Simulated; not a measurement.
# ScF3: one atom moved over a plane, part 2 of 2

The task, for ScF3: map the energy of atom 1 (Sc) over a plane.

DFT LDA, scalar-relativistic, plane waves, PAW.

## Step 8: At p = 0.000, q = -0.200

Input file input.yaml:

```yaml
crystal:
  lattice:
    - [2.8334174253, 1.6358743132, 2.3392618725]
    - [-2.8334174253, 1.6358743132, 2.3392618725]
    - [0.0, -3.2717486264, 2.3392618725]
  atoms:
    - { symbol: Sc, position: [-0.0284990182, -0.0284990182, -0.0284990182] }
    - { symbol: F, position: [0.5, 0.275, 0.725] }
    - { symbol: F, position: [0.725, 0.5, 0.275] }
    - { symbol: F, position: [0.275, 0.725, 0.5] }
basis:
  ecutwfc: 420
kpoints:
  mp_grid: { grid: [9, 9, 9] }
hamiltonian:
  xc: lda
scf:
  occupations: { method: gaussian, width: 0.05 }
output:
  forces: true
  stress: true
  eigenvalues: true
```

What it wrote (excerpt; [...] marks lines left out):

```text
Warning: RAYON_NUM_THREADS=1 ignored (pool sized by the plan → 1); use --threads N
[...]
Pseudopotentials: kind: paw
Pseudopotential: Sc, paw, valence charge 11, recommended cutoff 420 eV (normal), Sc.paw
Pseudopotential: F, paw, valence charge 7, recommended cutoff 420 eV (normal), F.paw
Functional definition: SPW92
[...]
Crystal: 4 atoms, lattice volume = 65.056 Å³
Basis set: ecut = 420 eV, 1273 PW (Γ)
Bands: 20, of which v1, the nominal top of the filled ones, is band 16 counted from 1 (15 counted from 0)
Symmetry: 3 space group operations
Space group: R3 (ITA 146), of the structure as read, at distance tolerance 4.0e-5 Å
k-points: 125 of 729 (time reversal used)
[...]
SCF iter   1: F=—  HF=-4470.661030 eV  |F-HF|=—  |Δ(HF+E_count)|=         —  Δρ=2.98e-2  dr2=6.33e-1  ethr=1.77e-3  ⟨swp⟩=4.6  Hψ=9207  notcnv=0
[...]
SCF iter   9: F=-4470.573932 eV  HF=-4470.573932 eV  |F-HF|=4.39e-10  |Δ(HF+E_count)|=   1.68e-8  Δρ=1.35e-6  dr2=1.70e-9  ethr=3.13e-10  ⟨swp⟩=3.1  Hψ=7073  notcnv=0
[...]
SCF converged after 9 iterations
Free energy (F): -4470.573932 eV
[...]
E sigma→0 (E₀):  -4470.573932 eV
Fermi energy:    3.000341 eV
[...]
--- Forces (eV/Å), atoms counted from 1 ---
  atom   1  Sc     0.00000000    -0.00000000    -0.54708012
  atom   2  F      2.47608804    -3.12327267     0.18237746
  atom   3  F      1.46678946     3.70599148     0.18237746
  atom   4  F     -3.94287750    -0.58271881     0.18237746
[...]
--- Stress (GPa, compression-positive) ---
      -27.158231      -0.000000      -0.000000
        0.000000     -27.158231       0.000000
       -0.000000       0.000000     -11.298289
  P = ⅓ Tr σ = -21.8716 GPa (-218.716 kbar)
--- Band table (eV; the first three rows and the last of 125) ---
  k-point 0: bands = ["-48.2237", "-26.9954", "-26.9094", "-26.9094", "-18.4875", "-17.2769", "-17.2769", "-1.2907", "-0.6829", "-0.6829", "-0.0818", "-0.0818", "0.5374", "1.5473", "1.5473", "1.7984", "4.0852", "4.1865", "4.1865", "4.7891"]
[...]
```

It took 4 s on 1 thread of an x86-64 CPU, shared host; peak memory 0.49 GiB.

## Step 9: Point p = -0.200, q = -0.100

Changes to input.yaml since step 8:

```diff
@@ -6,3 +6,3 @@
   atoms:
-    - { symbol: Sc, position: [-0.0284990182, -0.0284990182, -0.0284990182] }
+    - { symbol: Sc, position: [-0.0346259727, -0.0346259727, 0.026503418] }
     - { symbol: F, position: [0.5, 0.275, 0.725] }
```

What it wrote (excerpt; [...] marks lines left out):

```text
[...]
SCF converged after 10 iterations
Free energy (F): -4470.612935 eV
[...]
E sigma→0 (E₀):  -4470.612935 eV
Fermi energy:    2.952541 eV
[...]
--- Forces (eV/Å), atoms counted from 1 ---
  atom   1  Sc     0.12723350    -0.80124647    -0.27180695
  atom   2  F      2.33903997    -3.11671065     0.28320046
  atom   3  F      1.46960338     3.72506345     0.32873723
  atom   4  F     -3.93588321     0.19291306    -0.34006264
[...]
--- Stress (GPa, compression-positive) ---
      -26.492339       3.704457      -0.601467
        3.704457     -26.838493      -0.019224
       -0.601467      -0.019224     -11.499152
  P = ⅓ Tr σ = -21.6100 GPa (-216.100 kbar)
--- Band table (eV; the first three rows and the last of 365) ---
  k-point 0: bands = ["-48.2192", "-26.9878", "-26.9608", "-26.8595", "-18.5753", "-17.4616", "-17.0413", "-1.3502", "-0.9452", "-0.5784", "-0.3313", "0.0395", "0.7095", "1.3896", "1.6563", "1.8983", "4.0447", "4.1042", "4.3513", "4.6717"]
[...]
```

It took 12 s on 1 thread of an x86-64 CPU, shared host; peak memory 0.75 GiB.

## Step 10: p = -0.200, q = 0.100

Changes to input.yaml since step 9:

```diff
@@ -6,3 +6,3 @@
   atoms:
-    - { symbol: Sc, position: [-0.0346259727, -0.0346259727, 0.026503418] }
+    - { symbol: Sc, position: [-0.0061269545, -0.0061269545, 0.0550024362] }
     - { symbol: F, position: [0.5, 0.275, 0.725] }
```

What it wrote (excerpt; [...] marks lines left out):

```text
[...]
SCF converged after 10 iterations
Free energy (F): -4470.612936 eV
[...]
E sigma→0 (E₀):  -4470.612936 eV
Fermi energy:    2.952632 eV
[...]
--- Forces (eV/Å), atoms counted from 1 ---
  atom   1  Sc     0.12752869    -0.80243622     0.27227165
  atom   2  F      1.88125072    -3.32739525     0.06121495
  atom   3  F      2.00948887     3.37669749     0.17914491
  atom   4  F     -4.01825816     0.75315307    -0.51269666
[...]
--- Stress (GPa, compression-positive) ---
      -27.083815       3.682940      -0.515693
        3.682940     -26.292587      -0.278187
       -0.515693      -0.278187     -11.510887
  P = ⅓ Tr σ = -21.6291 GPa (-216.291 kbar)
--- Band table (eV; the first three rows and the last of 365) ---
  k-point 0: bands = ["-48.2206", "-26.9890", "-26.9614", "-26.8607", "-18.5631", "-17.4829", "-17.0304", "-1.3455", "-0.9077", "-0.6172", "-0.2843", "-0.0159", "0.7233", "1.3673", "1.6865", "1.8876", "4.0470", "4.1027", "4.3370", "4.7108"]
[...]
```

Wall time 12 s (1 thread of an x86-64 CPU, shared host); peak memory 0.74 GiB.

## Step 11: At p = -0.100, q = -0.200

Changes to input.yaml since step 10:

```diff
@@ -6,3 +6,3 @@
   atoms:
-    - { symbol: Sc, position: [-0.0061269545, -0.0061269545, 0.0550024362] }
+    - { symbol: Sc, position: [-0.03868725, -0.03868725, -0.0081225546] }
     - { symbol: F, position: [0.5, 0.275, 0.725] }
```

What it wrote (excerpt; [...] marks lines left out):

```text
Warning: RAYON_NUM_THREADS=1 ignored (pool sized by the plan → 1); use --threads N
[...]
Pseudopotentials: kind: paw
Pseudopotential: Sc, paw, valence charge 11, recommended cutoff 420 eV (normal), Sc.paw
Pseudopotential: F, paw, valence charge 7, recommended cutoff 420 eV (normal), F.paw
Functional definition: SPW92
[...]
Crystal: 4 atoms, lattice volume = 65.056 Å³
Basis set: ecut = 420 eV, 1273 PW (Γ)
Bands: 20, of which v1, the nominal top of the filled ones, is band 16 counted from 1 (15 counted from 0)
Symmetry: 1 space group operations
Space group: P1 (ITA 1), of the structure as read, at distance tolerance 4.0e-5 Å
k-points: 365 of 729 (time reversal used)
[...]
SCF iter   1: F=—  HF=-4470.680623 eV  |F-HF|=—  |Δ(HF+E_count)|=         —  Δρ=2.97e-2  dr2=6.29e-1  ethr=1.77e-3  ⟨swp⟩=4.6  Hψ=26895  notcnv=0
[...]
SCF iter  10: F=-4470.593830 eV  HF=-4470.593830 eV  |F-HF|=2.66e-9  |Δ(HF+E_count)|=   1.13e-7  Δρ=4.91e-6  dr2=2.00e-8  ethr=3.13e-10  ⟨swp⟩=2.3  Hψ=25351  notcnv=0
[...]
SCF converged after 10 iterations
Free energy (F): -4470.593830 eV
[...]
E sigma→0 (E₀):  -4470.593830 eV
Fermi energy:    2.975873 eV
[...]
--- Forces (eV/Å), atoms counted from 1 ---
  atom   1  Sc     0.03137284    -0.39698855    -0.54131014
  atom   2  F      2.52803437    -3.07381374     0.29384108
  atom   3  F      1.34861477     3.81142420     0.27898888
  atom   4  F     -3.90803075    -0.34061457    -0.03141384
[...]
--- Stress (GPa, compression-positive) ---
      -26.750368       1.887889      -0.296463
        1.887889     -27.267487       0.080976
       -0.296463       0.080976     -11.303793
  P = ⅓ Tr σ = -21.7739 GPa (-217.739 kbar)
--- Band table (eV; the first three rows and the last of 365) ---
  k-point 0: bands = ["-48.2153", "-26.9876", "-26.9296", "-26.8755", "-18.5131", "-17.3778", "-17.1662", "-1.3091", "-0.7924", "-0.6130", "-0.2015", "-0.0011", "0.5836", "1.4714", "1.6000", "1.8241", "4.0939", "4.1102", "4.2775", "4.7403"]
[...]
```

It took 13 s on 1 thread of an x86-64 CPU, shared host; peak memory 0.74 GiB.

## Step 12: p = -0.100, q = 0.000

Changes to input.yaml since step 11:

```diff
@@ -6,3 +6,3 @@
   atoms:
-    - { symbol: Sc, position: [-0.03868725, -0.03868725, -0.0081225546] }
+    - { symbol: Sc, position: [-0.0101882318, -0.0101882318, 0.0203764636] }
     - { symbol: F, position: [0.5, 0.275, 0.725] }
```

What it wrote (excerpt; [...] marks lines left out):

```text
Warning: RAYON_NUM_THREADS=1 ignored (pool sized by the plan → 1); use --threads N
[...]
Pseudopotentials: kind: paw
Pseudopotential: Sc, paw, valence charge 11, recommended cutoff 420 eV (normal), Sc.paw
Pseudopotential: F, paw, valence charge 7, recommended cutoff 420 eV (normal), F.paw
Functional definition: SPW92
[...]
Crystal: 4 atoms, lattice volume = 65.056 Å³
Basis set: ecut = 420 eV, 1273 PW (Γ)
Bands: 20, of which v1, the nominal top of the filled ones, is band 16 counted from 1 (15 counted from 0)
Symmetry: 1 space group operations
Space group: P1 (ITA 1), of the structure as read, at distance tolerance 4.0e-5 Å
k-points: 365 of 729 (time reversal used)
[...]
SCF iter   1: F=—  HF=-4470.623733 eV  |F-HF|=—  |Δ(HF+E_count)|=         —  Δρ=2.95e-2  dr2=6.15e-1  ethr=1.77e-3  ⟨swp⟩=4.6  Hψ=26903  notcnv=0
[...]
SCF iter  10: F=-4470.538273 eV  HF=-4470.538273 eV  |F-HF|=1.08e-9  |Δ(HF+E_count)|=   7.36e-8  Δρ=3.75e-6  dr2=8.19e-9  ethr=3.13e-10  ⟨swp⟩=2.0  Hψ=25186  notcnv=0
[...]
SCF converged after 10 iterations
Free energy (F): -4470.538273 eV
[...]
E sigma→0 (E₀):  -4470.538273 eV
Fermi energy:    2.963870 eV
[...]
--- Forces (eV/Å), atoms counted from 1 ---
  atom   1  Sc     0.03335100    -0.40848455    -0.00007005
  atom   2  F      2.05365835    -3.32742907     0.09802089
  atom   3  F      1.86794843     3.49368985     0.11937473
  atom   4  F     -3.95495703     0.24223439    -0.21732776
[...]
--- Stress (GPa, compression-positive) ---
      -27.155092       1.913220      -0.274445
        1.913220     -27.105107      -0.040794
       -0.274445      -0.040794     -11.556050
  P = ⅓ Tr σ = -21.9387 GPa (-219.387 kbar)
--- Band table (eV; the first three rows and the last of 365) ---
  k-point 0: bands = ["-48.2554", "-27.0162", "-26.9705", "-26.9165", "-18.4975", "-17.3700", "-17.1530", "-1.2951", "-0.7841", "-0.6231", "-0.1811", "-0.0132", "0.6000", "1.4847", "1.6287", "1.8416", "4.0682", "4.0971", "4.2569", "4.7301"]
[...]
```

It took 13 s on 1 thread of an x86-64 CPU, shared host; peak memory 0.75 GiB.

## Step 13: Results of the scan

Energy above the undisturbed cell in eV/cell; points alike by symmetry are filled in, and a dash was not computed:

```
 p \ q  -0.200  -0.100   0.000   0.100   0.200
-0.200  -0.135  -0.095  -0.081  -0.095  -0.135
-0.100  -0.076       –  -0.020       –       –
 0.000  -0.056       –   0.000       –  -0.056
 0.100       –       –  -0.020       –  -0.076
 0.200  -0.135  -0.095  -0.081  -0.095  -0.135
```

Pressure in GPa:

| p \ q | -0.200 | -0.100 | 0.000 | 0.100 | 0.200 |
| --- | --- | --- | --- | --- | --- |
| -0.200 | -21.5 | -21.6 | -21.7 | -21.6 | -21.5 |
| -0.100 | -21.8 | – | -21.9 | – | – |
| 0.000 | -21.9 | – | -22.0 | – | -21.9 |
| 0.100 | – | – | -21.9 | – | -21.8 |
| 0.200 | -21.5 | -21.6 | -21.7 | -21.6 | -21.5 |

Gap on the mesh in eV:

```
 p \ q  -0.200  -0.100  0.000  0.100  0.200
-0.200    1.80    1.76   1.74   1.76   1.80
-0.100    1.86       –   1.80      –      –
 0.000    1.92       –   1.86      –   1.92
 0.100       –       –   1.80      –   1.86
 0.200    1.80    1.76   1.74   1.76   1.80
```

## Step 14: Summary of results

This closing draws on all 2 parts.

```
                         quantity                                     value
                    highest point  0.000 eV/cell at (p, q) = (0.000, 0.000)
lowest point away from the origin         -0.135 eV/cell at (-0.200, 0.200)
```

Of the points run, the lowest is (-0.200, 0.200), 0.135 eV/cell below the undisturbed cell, which was taken as given and not relaxed at this level. The gap on the mesh runs from 1.74 to 1.92 eV over the map.

Hardware used for the timed runs behind this: one thread of Arm Neoverse V2 (where recorded). Some machines were shared with other jobs. The program was a development build.
